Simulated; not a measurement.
# RbTe4: one candidate of a structure search, part 3 of 3

Aim: relax a trial structure of RbTe4 and see where it ends.

DFT PBE, scalar-relativistic, plane waves, PAW.

## (4) Relaxation on the finer mesh

The end of the coarse run is made exact in the group found at a tolerance of 0.06 Å and reduced to its primitive cell.

Contents of input.yaml:

```yaml
crystal:
  lattice:
    - [7.2147123303, 0.0, 0.0]
    - [-3.6073561652, 6.2481241591, 0.0]
    - [0.0, 0.0, 8.5112972671]
  atoms:
    - { symbol: Rb, position: [0.6666666667, 0.3333333333, 0.0] }
    - { symbol: Rb, position: [0.6666666667, 0.3333333333, 0.5] }
    - { symbol: Te, position: [0.0922065871, 0.7931513263, 0.75] }
    - { symbol: Te, position: [0.2068486737, 0.2990552608, 0.75] }
    - { symbol: Te, position: [0.7009447392, 0.9077934129, 0.75] }
    - { symbol: Te, position: [0.7009447392, 0.7931513263, 0.25] }
    - { symbol: Te, position: [0.2068486737, 0.9077934129, 0.25] }
    - { symbol: Te, position: [0.0922065871, 0.2990552608, 0.25] }
    - { symbol: Te, position: [0.3333333333, 0.6666666667, 0.5] }
    - { symbol: Te, position: [0.3333333333, 0.6666666667, 0.0] }
basis:
  ecutwfc: 420
kpoints:
  mp_grid: { grid: [6, 6, 6] }
hamiltonian:
  xc: pbe
scf:
  occupations: { method: gaussian, width: 0.1 }
output:
  forces: true
  stress: true
  eigenvalues: true
  write_density: true
  write_potential: true
  elf: true
  volumetric_format: npy
relax:
  adjacent_minimum: "off"
  f_tol: 0.01
  max_steps: 80
  cell: { stress_tol: 0.05 }
```

Started as:

```bash
$ dft run input.yaml --threads 1 --pin off --max-ram 2560MiB --backend cpu --events-out ev --progress --plain --runs-dir out
```

Output:

```text
Warning: RAYON_NUM_THREADS=1 ignored (pool sized by the plan → 1); use --threads N
[... 9 set-up lines as earlier in the session ...]
Crystal: 10 atoms, lattice volume = 383.676 Å³
Basis set: ecut = 420 eV, 7469 PW (Γ), exchange–correlation on 100×100×120 points (8 copies of the dense FFT grid, shifted against one another)
Bands: 88, of which v1, the nominal top of the filled ones, is band 73 counted from 1 (72 counted from 0)
[... 1 set-up line as earlier in the session ...]
Space group: P-6c2 (ITA 188), of the structure as read, at distance tolerance 7.3e-5 Å
k-points: 28 of 216 (time reversal used)
[... 8 set-up lines as earlier in the session ...]
SCF iter   1: F=—  HF=-62375.778326 eV  |F-HF|=—  |Δ(HF+E_count)|=         —  Δρ=1.96e-3  dr2=2.50e-2  ethr=1.77e-3  ⟨swp⟩=7.9  Hψ=10033  notcnv=0  defer=54
preconditioner: auto → LDOS  [metal: Δε(μ)=0.033 eV  Ē_g=9.262 eV  σ=0.100 eV  W_gap=0.18  n_scr=84 (ndim 8)  ℏωp=14.9 eV  f_vac=0.061  D(μ)=8.31/eV (n_scr^D=52)  β→1.0]
SCF iter   2: F=—  HF=-62375.773383 eV  |F-HF|=—  |Δ(HF+E_count)|=   4.94e-3  Δρ=1.02e-3  dr2=3.59e-3  ethr=1.71e-5  ⟨swp⟩=2.1  Hψ=4917  notcnv=0  defer=82
SCF iter   3: F=—  HF=-62375.772737 eV  |F-HF|=—  |Δ(HF+E_count)|=   6.46e-4  Δρ=2.66e-4  dr2=3.32e-4  ethr=2.46e-6  ⟨swp⟩=2.0  Hψ=4294  notcnv=0  defer=82
SCF iter   4: F=—  HF=-62375.772744 eV  |F-HF|=—  |Δ(HF+E_count)|=   6.07e-6  Δρ=1.19e-4  dr2=5.20e-5  ethr=2.27e-7  ⟨swp⟩=2.0  Hψ=4021  notcnv=0  defer=82
SCF iter   5: F=—  HF=-62375.772619 eV  |F-HF|=—  |Δ(HF+E_count)|=   1.25e-4  Δρ=2.09e-5  dr2=2.67e-6  ethr=3.56e-8  ⟨swp⟩=2.0  Hψ=4008  notcnv=0  defer=82
SCF iter   6: F=—  HF=-62375.772620 eV  |F-HF|=—  |Δ(HF+E_count)|=   1.08e-6  Δρ=5.77e-6  dr2=1.54e-7  ethr=1.83e-9  ⟨swp⟩=2.0  Hψ=3123  notcnv=0  defer=82
SCF iter   7: F=-62375.772620 eV  HF=-62375.772620 eV  |F-HF|=2.29e-9  |Δ(HF+E_count)|=   9.11e-8  Δρ=1.46e-6  dr2=1.37e-8  ethr=6.85e-11  ⟨swp⟩=18.0  Hψ=21398  notcnv=0
SCF 1 converged in 7 iterations: F = -62375.772620 eV  dr2 = 1.37e-8
relax step   1: F+E_penalty+E_count = -62375.77262020 eV  Δ(F+E_penalty+E_count) = +0.000e0 eV  max|allowed force component| = 8.611e-2 eV/Å  Δτ_max = 0.0000 Å  P = -0.104 GPa  Ω = 383.676 Å³  (7 SCF iters, dr2 threshold 1.00e-7 eV, accepted)
Crystal: 10 atoms, lattice volume = 381.913 Å³
Basis set: ecut = 420 eV, 7457 PW (Γ), exchange–correlation on 100×100×120 points (8 copies of the dense FFT grid, shifted against one another)
[... 2 set-up lines as earlier in the session ...]
iter 1 solved again at ethr=3.27e-6 eV; its pass at ethr=3.10e-3 eV (dr2=4.77e-3 eV) is discarded
SCF iter   1: F=—  HF=-62375.790756 eV  |F-HF|=—  |Δ(HF+E_count)|=         —  Δρ=1.03e-3  dr2=4.90e-3  ethr=3.27e-6  ⟨swp⟩=4.0  Hψ=11274  notcnv=0
preconditioner: auto → LDOS  [metal: Δε(μ)=0.009 eV  Ē_g=9.262 eV  σ=0.100 eV  W_gap=0.05  n_scr=84 (ndim 8)  ℏωp=15.0 eV  f_vac=0.056  D(μ)=8.32/eV (n_scr^D=52)  β→1.0]
SCF iter   2: F=—  HF=-62375.790129 eV  |F-HF|=—  |Δ(HF+E_count)|=   6.27e-4  Δρ=6.74e-4  dr2=2.00e-3  ethr=3.27e-6  ⟨swp⟩=2.0  Hψ=4236  notcnv=0
SCF iter   3: F=—  HF=-62375.789458 eV  |F-HF|=—  |Δ(HF+E_count)|=   6.72e-4  Δρ=2.02e-4  dr2=1.72e-4  ethr=1.37e-6  ⟨swp⟩=2.0  Hψ=4231  notcnv=0
SCF iter   4: F=—  HF=-62375.789313 eV  |F-HF|=—  |Δ(HF+E_count)|=   1.45e-4  Δρ=3.95e-5  dr2=1.02e-5  ethr=1.18e-7  ⟨swp⟩=2.0  Hψ=4231  notcnv=0
SCF iter   5: F=—  HF=-62375.789314 eV  |F-HF|=—  |Δ(HF+E_count)|=   1.04e-6  Δρ=1.17e-5  dr2=7.38e-7  ethr=6.96e-9  ⟨swp⟩=3.0  Hψ=4293  notcnv=0
SCF iter   6: F=-62375.789314 eV  HF=-62375.789314 eV  |F-HF|=1.64e-8  |Δ(HF+E_count)|=   2.01e-8  Δρ=3.54e-6  dr2=5.87e-8  ethr=3.17e-10  ⟨swp⟩=14.2  Hψ=20465  notcnv=0
SCF 2 converged in 6 iterations: F = -62375.789314 eV  dr2 = 5.87e-8
relax step   2: F+E_penalty+E_count = -62375.78931419 eV  Δ(F+E_penalty+E_count) = -1.669e-2 eV  max|allowed force component| = 4.625e-2 eV/Å  Δτ_max = 0.0380 Å  P = -0.082 GPa  Ω = 381.913 Å³  energy of the carried Pulay correction = +1.872e-4 eV  (6 SCF iters, dr2 threshold 4.63e-7 eV, accepted)
Crystal: 10 atoms, lattice volume = 378.845 Å³
Basis set: ecut = 420 eV, 7373 PW (Γ), exchange–correlation on 100×100×120 points (8 copies of the dense FFT grid, shifted against one another)
iter 1 solved again at ethr=6.46e-6 eV; its pass at ethr=3.10e-3 eV (dr2=9.43e-3 eV) is discarded
SCF iter   1: F=—  HF=-62375.799002 eV  |F-HF|=—  |Δ(HF+E_count)|=         —  Δρ=1.32e-3  dr2=9.39e-3  ethr=6.46e-6  ⟨swp⟩=2.1  Hψ=10870  notcnv=0
preconditioner: auto → LDOS  [metal: Δε(μ)=0.031 eV  Ē_g=9.269 eV  σ=0.100 eV  W_gap=0.17  n_scr=84 (ndim 8)  ℏωp=15.0 eV  f_vac=0.050  D(μ)=7.81/eV (n_scr^D=52)  β→1.0]
SCF iter   2: F=—  HF=-62375.797482 eV  |F-HF|=—  |Δ(HF+E_count)|=   1.52e-3  Δρ=8.15e-4  dr2=2.93e-3  ethr=6.43e-6  ⟨swp⟩=2.0  Hψ=4235  notcnv=0
SCF iter   3: F=—  HF=-62375.796564 eV  |F-HF|=—  |Δ(HF+E_count)|=   9.18e-4  Δρ=3.02e-4  dr2=3.69e-4  ethr=2.01e-6  ⟨swp⟩=2.0  Hψ=4236  notcnv=0
SCF iter   4: F=—  HF=-62375.796476 eV  |F-HF|=—  |Δ(HF+E_count)|=   8.78e-5  Δρ=7.38e-5  dr2=2.81e-5  ethr=2.53e-7  ⟨swp⟩=2.0  Hψ=4225  notcnv=0
SCF iter   5: F=—  HF=-62375.796364 eV  |F-HF|=—  |Δ(HF+E_count)|=   1.12e-4  Δρ=1.89e-5  dr2=2.02e-6  ethr=1.92e-8  ⟨swp⟩=2.0  Hψ=4229  notcnv=0
SCF iter   6: F=-62375.796363 eV  HF=-62375.796363 eV  |F-HF|=4.03e-8  |Δ(HF+E_count)|=   1.65e-7  Δρ=4.87e-6  dr2=1.23e-7  ethr=9.16e-11  ⟨swp⟩=12.8  Hψ=21927  notcnv=0
SCF 3 converged in 6 iterations: F = -62375.796363 eV  dr2 = 1.23e-7
relax step   3: F+E_penalty+E_count = -62375.79636338 eV  Δ(F+E_penalty+E_count) = -7.049e-3 eV  max|allowed force component| = 1.358e-2 eV/Å  Δτ_max = 0.0455 Å  P = +0.010 GPa  Ω = 378.845 Å³  energy of the carried Pulay correction = +5.157e-4 eV  (6 SCF iters, dr2 threshold 1.34e-7 eV, accepted)
[... 11 lines left out ...]
relax step   4: F+E_penalty+E_count = -62375.79715215 eV  Δ(F+E_penalty+E_count) = -7.888e-4 eV  max|allowed force component| = 1.048e-2 eV/Å  Δτ_max = 0.0046 Å  P = +0.001 GPa  Ω = 378.996 Å³  energy of the carried Pulay correction = +4.995e-4 eV  (6 SCF iters, dr2 threshold 1.83e-8 eV, accepted)
[... 10 lines left out ...]
relax step   5: F+E_penalty+E_count = -62375.79758325 eV  Δ(F+E_penalty+E_count) = -4.311e-4 eV  max|allowed force component| = 1.153e-2 eV/Å  Δτ_max = 0.0049 Å  P = -0.102 GPa  Ω = 380.214 Å³  energy of the carried Pulay correction = +3.688e-4 eV  (6 SCF iters, dr2 threshold 1.33e-8 eV, accepted)
[... 11 lines left out ...]
relax step   6: F+E_penalty+E_count = -62375.79840029 eV  Δ(F+E_penalty+E_count) = -8.170e-4 eV  max|allowed force component| = 1.383e-2 eV/Å  Δτ_max = 0.0065 Å  P = +0.035 GPa  Ω = 378.521 Å³  energy of the carried Pulay correction = +5.507e-4 eV  (6 SCF iters, dr2 threshold 4.72e-8 eV, accepted)
[... 10 lines left out ...]
relax step   7: F+E_penalty+E_count = -62375.79864833 eV  Δ(F+E_penalty+E_count) = -2.480e-4 eV  max|allowed force component| = 9.283e-4 eV/Å  Δτ_max = 0.0052 Å  P = +0.000 GPa  Ω = 378.651 Å³  energy of the carried Pulay correction = +5.367e-4 eV  (5 SCF iters, dr2 threshold 1.20e-8 eV, accepted)
Initial wavefunctions: pseudopotential atomic-orbital guess (no wavefunctions were taken with the density)
iter 1 solved again at ethr=4.47e-7 eV; its pass at ethr=3.10e-3 eV (dr2=6.53e-4 eV) is discarded
SCF iter   1: F=—  HF=-62375.797701 eV  |F-HF|=—  |Δ(HF+E_count)|=         —  Δρ=6.75e-5  dr2=4.52e-7  ethr=4.47e-7  ⟨swp⟩=4.0  Hψ=16343  notcnv=0
eigensolver tolerance schedule: the retry pair's looser diagonalisation over-reported the residual by 1443.97 of it (diagonalisation noise at 0.26 of the residual, at the tolerance the schedule requests for it); recorded, not acted on — ethr = c·dr2/N_el stays at c = 1.0e-1
preconditioner: auto → LDOS  [metal: Δε(μ)=0.025 eV  Ē_g=9.270 eV  σ=0.100 eV  W_gap=0.14  n_scr=84 (ndim 8)  ℏωp=15.0 eV  f_vac=0.050  D(μ)=7.81/eV (n_scr^D=52)  β→1.0]
SCF iter   2: F=—  HF=-62375.798127 eV  |F-HF|=—  |Δ(HF+E_count)|=   4.26e-4  Δρ=2.55e-6  dr2=2.62e-8  ethr=3.09e-10  ⟨swp⟩=3.1  Hψ=6200  notcnv=0
SCF iter   3: F=—  HF=-62375.798127 eV  |F-HF|=—  |Δ(HF+E_count)|=   8.69e-9  Δρ=8.31e-7  dr2=2.38e-9  ethr=1.79e-11  ⟨swp⟩=2.0  Hψ=4520  notcnv=0
SCF iter   4: F=—  HF=-62375.798127 eV  |F-HF|=—  |Δ(HF+E_count)|=  1.02e-10  Δρ=3.50e-7  dr2=6.09e-10  ethr=1.63e-12  ⟨swp⟩=2.0  Hψ=4516  notcnv=0
SCF iter   5: F=-62375.798127 eV  HF=-62375.798127 eV  |F-HF|=3.27e-10  |Δ(HF+E_count)|=  2.40e-10  Δρ=1.39e-7  dr2=8.03e-11  ethr=1.00e-12  ⟨swp⟩=8.6  Hψ=14978  notcnv=0
SCF 8 converged in 5 iterations: F = -62375.798127 eV  dr2 = 8.03e-11
relax step   8: F+E_penalty+E_count = -62375.79812713 eV  Δ(F+E_penalty+E_count) = +5.212e-4 eV  max|allowed force component| = 9.247e-4 eV/Å  Δτ_max = 0.0000 Å  P = +0.000 GPa  Ω = 378.651 Å³  stress off target by 4.33e-4 GPa  SCF on the basis re-selected at this cell (its energy is not comparable with the rows above)  (5 SCF iters)
basis re-selected at this cell: Δ(F+E_penalty+E_count) = +5.212e-4 eV, ΔP = -0.000 GPa vs the last step (what re-selecting the basis moved, of the pressure what is left beyond the Pulay correction that the steps carried, after the strain that the cell walked since its last selection, with what the two solves' SCF thresholds leave and, on support functions, any second-order correction that the steps lacked; it is no measure of the basis error at this ecutwfc). This SCF's stress stands 4.33e-4 GPa from its target on what of the cell is left free (relax.cell.stress_tol is 5.00e-2 GPa) and its largest allowed force component is 9.25e-4 eV/Å (relax.f_tol is 1.00e-2 eV/Å): within both
SCF converged after 5 iterations
Free energy (F): -62375.798127 eV
Harris-Foulkes:  -62375.798127 eV  (|F-HF|=3.27e-10)
Internal energy: -62375.759079 eV  (E = F + TS)
E sigma→0 (E₀):  -62375.778603 eV
Entropy (-TS):   -0.039048 eV (-3.905 meV/atom)
Fermi energy:    6.984900 eV
--- Per-component energies (eV) ---
  E_band       = -2427.982468
  E_kinetic    = 1823.723977
  E_local      = -13049.741864  (includes V_loc(G=0)·N_el)
  E_nonlocal   = -2137.539772
  E_hartree    = 7573.655668
  E_xc         = -1252.592118
  E_vxc        = -1102.529214  (∫ρ·V_xc dr)
  E_paw        = -42531.677872  (= ΣΔE_a)
  E_vpaw       = -3109.206573  (= ΣTr[D̂ρ^β])
  E_aug_tail   = -0.001501  (compensation charges beyond the density's cutoff)
  E_ewald      = -12801.585597
  E_smearing   = -0.039048  (= −TS)
  E_closure    = -0.000000  (closes the sum)
  Σ components = -62375.798127   (vs F -62375.798127, Δ=0.00e0)
--- Forces (eV/Å), atoms counted from 1 ---
  atom   1  Rb     0.00000000    -0.00000000     0.00000000
  atom   2  Rb    -0.00000000    -0.00000000     0.00000000
  atom   3  Te    -0.00091760    -0.00026006     0.00000000
  atom   4  Te     0.00068402    -0.00066464     0.00000000
  atom   5  Te     0.00023359     0.00092470     0.00000000
  atom   6  Te     0.00091760    -0.00026006     0.00000000
  atom   7  Te    -0.00023359     0.00092470     0.00000000
  atom   8  Te    -0.00068402    -0.00066464     0.00000000
  atom   9  Te    -0.00000000    -0.00000000     0.00000000
  atom  10  Te    -0.00000000    -0.00000000     0.00000000
  max |Σ_I F_I| component: 3.04e-17 eV/Å
--- Stress (GPa, compression-positive) ---
        0.000046       0.000000       0.000000
       -0.000000       0.000046       0.000000
        0.000000       0.000000       0.000433
  P = ⅓ Tr σ = 0.0002 GPa (0.002 kbar)
--- Band table (eV; the first three rows and the last of 28) ---
  k-point 0: bands = ["-30.7200", "-30.7176", "-30.7056", "-30.7056", "-30.7056", "-30.7056", "-30.6838", "-30.6838", "-30.6836", "-30.6836", "-29.7415", "-29.7411", "-29.7329", "-29.7329", "-29.7322", "-29.7322", "-29.7200", "-29.7195", "-29.7148", "-29.7148", "-29.7135", "-29.7135", "-29.6570", "-29.6570", "-29.6569", "-29.6569", "-29.6495", "-29.6495", "-29.5642", "-29.5642", "-29.5641", "-29.5641", "-29.5628", "-29.5627", "-29.5556", "-29.5556", "-29.5552", "-29.5549", "-29.5549", "-29.5546", "-20.1513", "-20.1345", "-5.9360", "-4.7343", "-4.4940", "-4.3362", "-4.3362", "-4.2372", "-4.2372", "-4.1546", "-4.1083", "-3.3928", "-3.3928", "-3.0541", "-2.9757", "-2.9757", "1.5584", "2.9824", "2.9824", "3.2218", "3.2218", "3.9505", "4.0766", "4.1786", "4.1786", "4.4134", "6.1523", "6.1591", "6.1591", "6.2736", "6.2736", "6.5466", "7.5453", "7.5453", "7.7676", "7.9791", "7.9791", "8.5211", "8.5211", "9.0163", "10.1379", "10.6281", "11.6612", "11.8975", "12.1849", "12.1849", "12.2505", "12.2505"]
  k-point 1: bands = ["-30.7198", "-30.7177", "-30.7056", "-30.7056", "-30.7055", "-30.7055", "-30.6838", "-30.6838", "-30.6836", "-30.6836", "-29.7414", "-29.7412", "-29.7328", "-29.7328", "-29.7322", "-29.7322", "-29.7200", "-29.7195", "-29.7147", "-29.7147", "-29.7136", "-29.7136", "-29.6570", "-29.6570", "-29.6569", "-29.6569", "-29.6495", "-29.6495", "-29.5642", "-29.5642", "-29.5641", "-29.5641", "-29.5628", "-29.5627", "-29.5556", "-29.5556", "-29.5552", "-29.5549", "-29.5549", "-29.5546", "-20.1501", "-20.1356", "-5.8904", "-4.9332", "-4.4663", "-4.3304", "-4.3304", "-4.2450", "-4.2450", "-4.1783", "-3.9152", "-3.3663", "-3.3663", "-3.0809", "-3.0059", "-3.0059", "1.6036", "3.0108", "3.0108", "3.2341", "3.2341", "3.2838", "4.2282", "4.2282", "4.5318", "4.6521", "5.8061", "5.8061", "6.1335", "6.5410", "6.5410", "6.6071", "7.4372", "7.4372", "7.6125", "8.0042", "8.0042", "8.5818", "8.5818", "8.9036", "10.2671", "10.8065", "11.3681", "12.0485", "12.0485", "12.1997", "12.3767", "12.3767"]
  k-point 2: bands = ["-30.7194", "-30.7182", "-30.7056", "-30.7056", "-30.7056", "-30.7056", "-30.6837", "-30.6837", "-30.6836", "-30.6836", "-29.7414", "-29.7412", "-29.7327", "-29.7327", "-29.7324", "-29.7324", "-29.7199", "-29.7196", "-29.7145", "-29.7145", "-29.7138", "-29.7138", "-29.6570", "-29.6570", "-29.6569", "-29.6569", "-29.6495", "-29.6495", "-29.5642", "-29.5642", "-29.5641", "-29.5641", "-29.5628", "-29.5627", "-29.5555", "-29.5555", "-29.5551", "-29.5551", "-29.5551", "-29.5547", "-20.1471", "-20.1387", "-5.7554", "-5.2518", "-4.4065", "-4.3141", "-4.3141", "-4.2652", "-4.2652", "-4.2416", "-3.6036", "-3.2934", "-3.2934", "-3.1708", "-3.0863", "-3.0863", "1.7665", "2.6155", "3.0830", "3.0830", "3.2299", "3.2299", "4.4265", "4.4265", "4.8297", "5.0445", "5.3113", "5.3113", "6.1033", "6.4858", "6.8078", "6.8078", "7.2350", "7.2350", "7.6573", "8.1389", "8.1389", "8.5545", "8.5545", "8.5843", "10.4776", "11.0164", "11.3322", "12.0101", "12.0101", "12.2590", "12.2590", "12.4633"]
  k-point 27: bands = ["-30.7188", "-30.7188", "-30.7056", "-30.7056", "-30.7056", "-30.7056", "-30.6837", "-30.6837", "-30.6837", "-30.6837", "-29.7404", "-29.7404", "-29.7336", "-29.7336", "-29.7324", "-29.7324", "-29.7185", "-29.7185", "-29.7154", "-29.7154", "-29.7141", "-29.7141", "-29.6571", "-29.6571", "-29.6559", "-29.6559", "-29.6506", "-29.6506", "-29.5641", "-29.5641", "-29.5640", "-29.5640", "-29.5628", "-29.5628", "-29.5556", "-29.5556", "-29.5553", "-29.5553", "-29.5545", "-29.5545", "-20.1429", "-20.1429", "-5.3560", "-5.3560", "-4.4846", "-4.4846", "-4.3488", "-4.3488", "-4.2114", "-4.2114", "-3.9768", "-3.9768", "-3.2218", "-3.2218", "-2.5904", "-2.5904", "2.8354", "2.8354", "2.9944", "2.9944", "3.4619", "3.4619", "4.1403", "4.1403", "4.7038", "4.7038", "5.4070", "5.4070", "6.1873", "6.1873", "6.2081", "6.2081", "6.8505", "6.8505", "7.5841", "7.5841", "8.6425", "8.6425", "8.9025", "8.9025", "11.2165", "11.2165", "11.4247", "11.4247", "11.6889", "11.6889", "11.8636", "11.8636"]
--- Relaxed structure (7 steps of the walk, 7 accepted, 1 SCFs on fresh bases) ---
  F+E_penalty+E_count = -62375.79812713 eV   max|allowed force component| = 9.247e-4 eV/Å   (the final SCF, on the basis selected at the relaxed cell)
  cell:  # Å, volume = 378.6509 Å³
    - [7.238891001801474, 2.8964529569922553e-11, 0.0]
    - [-3.619445500925821, 6.2690635027721795, 0.0]
    - [0.0, 0.0, 8.343808072451093]
  atoms:
    - { symbol: Rb, position: [0.6666666666666667, 0.3333333333333333, -2.291077385147527e-35] }
    - { symbol: Rb, position: [0.6666666666666667, 0.3333333333333333, 0.49999999999999994] }
    - { symbol: Te, position: [0.08044963654712883, 0.7826584287918994, 0.75] }
    - { symbol: Te, position: [0.21734157120810066, 0.29779120775522944, 0.75] }
    - { symbol: Te, position: [0.7022087922447706, 0.9195503634528712, 0.75] }
    - { symbol: Te, position: [0.7022087922447706, 0.7826584287918995, 0.24999999999999997] }
    - { symbol: Te, position: [0.21734157120810083, 0.9195503634528716, 0.24999999999999997] }
    - { symbol: Te, position: [0.08044963654712875, 0.29779120775522944, 0.24999999999999997] }
    - { symbol: Te, position: [0.3333333333333333, 0.6666666666666667, 0.49999999999999994] }
    - { symbol: Te, position: [0.3333333333333333, 0.6666666666666667, -8.608039722797087e-35] }
```

It took 16 min on 1 thread of Arm Neoverse V1, shared host; peak memory 1.1 GiB.

Relaxation path:

| step | energy from step 1 (eV/cell) | largest force component (eV/Å) | pressure (GPa) | volume (Å³) |
| --- | --- | --- | --- | --- |
| 1 | 0.0000 | 0.0861 | -0.10 | 383.68 |
| 2 | -0.0167 | 0.0462 | -0.08 | 381.91 |
| 3 | -0.0237 | 0.0136 | 0.01 | 378.85 |
| 4 | -0.0245 | 0.0105 | 0.00 | 379.00 |
| 5 | -0.0250 | 0.0115 | -0.10 | 380.21 |
| 6 | -0.0258 | 0.0138 | 0.04 | 378.52 |
| 7 | -0.0260 | 0.0009 | 0.00 | 378.65 |
| 8 | -0.0255 | 0.0009 | 0.00 | 378.65 |

Step 1 is the start. Step 8 repeats the geometry before it on a plane-wave basis chosen anew for that cell, so its energy need not be comparable with the rows above.

|  | before | after | change |
| --- | --- | --- | --- |
| a (Å) | 7.215 | 7.239 | +0.3 % |
| b (Å) | 7.215 | 7.239 | +0.3 % |
| c (Å) | 8.511 | 8.344 | -2.0 % |
| volume (Å³/atom) | 38.37 | 37.87 | -1.3 % |
| shortest distance (Å) | 3.158 | 3.153 | -0.2 % |
| space group (0.01 Å) | P-6c2 | P-6c2 | same |

The run keeps the 12 symmetry operations of the start, so it could not have lowered the symmetry.

Density in a lattice plane of the grid's cell (edges 7.24 and 7.24 Å, at 0.500 of the third edge), which holds Rb and Te.

Ten even steps from ' ' (0.01 e/Å³) to '@' (15.99 e/Å³):
```
                                                
                                                
                                                
                                                
                ::--::                          
            ..==%%##--                          
            --%%@@**..                          
            --++==..                            
            ....                                
                                                
                                                
                              ........          
                            ....    ..          
                            ....  ..            
                            ......              
                                                
                                                
                                                
                                                
                                                
```
Columns run along the first of these edges and rows up along the second, over one cell in 24 and 20 even steps from the bottom left corner. Atoms in the plane (fractional): Rb at (0.67, 0.33), Te at (0.33, 0.67).

ELF in the same plane.

Ten even steps from '0' (0.01) to '9' (0.88):
```
000000000122211000000000
000000012455532100000000
000001245666652100000000
000012565555653100000000
000135542125553100000000
001355410015652100000000
002565200035641000000000
013665201356520000000000
014665445665200002342100
014666566641000368987300
012455544210015999998500
001122211000169976899400
000000000000599502898200
000000000003898227994000
000000000005999899950000
000000000004899997300000
000000000002577741000000
000000000000121000000000
000000000000000000000000
000000000000000000000000
```
Columns run along the first of these edges and rows up along the second, over one cell in 24 and 20 even steps from the bottom left corner. Atoms in the plane (fractional): Rb at (0.67, 0.33), Te at (0.33, 0.67).

Both are smooth fields of the valence electrons: close to the nuclei they are not physical.

The highest ELF values outside the cores: 0.82 beside Te, off the lines to its neighbours, 1.4 Å from Te.

## (5) Summary of results

This closing draws on all 3 parts. Changes of volume or cell count from the first structure of part 1.

| quantity | value |
| --- | --- |
| symmetry at the end (tolerance 0.05 Å) | space group P-6c2 (No. 188) |
| conventional cell | a = 7.239 Å, b = 7.239 Å, c = 8.344 Å, α = 90.00°, β = 90.00°, γ = 120.00° |
| volume | 37.87 Å³/atom |
| energy over the elements | -0.14 eV/atom |
| gap on the mesh | none (metal) |

**Reading.** The space group P-6c2 (No. 188) is kept, and the volume per atom grows by 56.5 % from the first guess. It lies below the elements, which doesn't yet make it stable: competing phases were not computed in this session. No finished test with a distortion of lower symmetry is shown, so the end may be a saddle point. The runs treat Te without spin-orbit coupling.
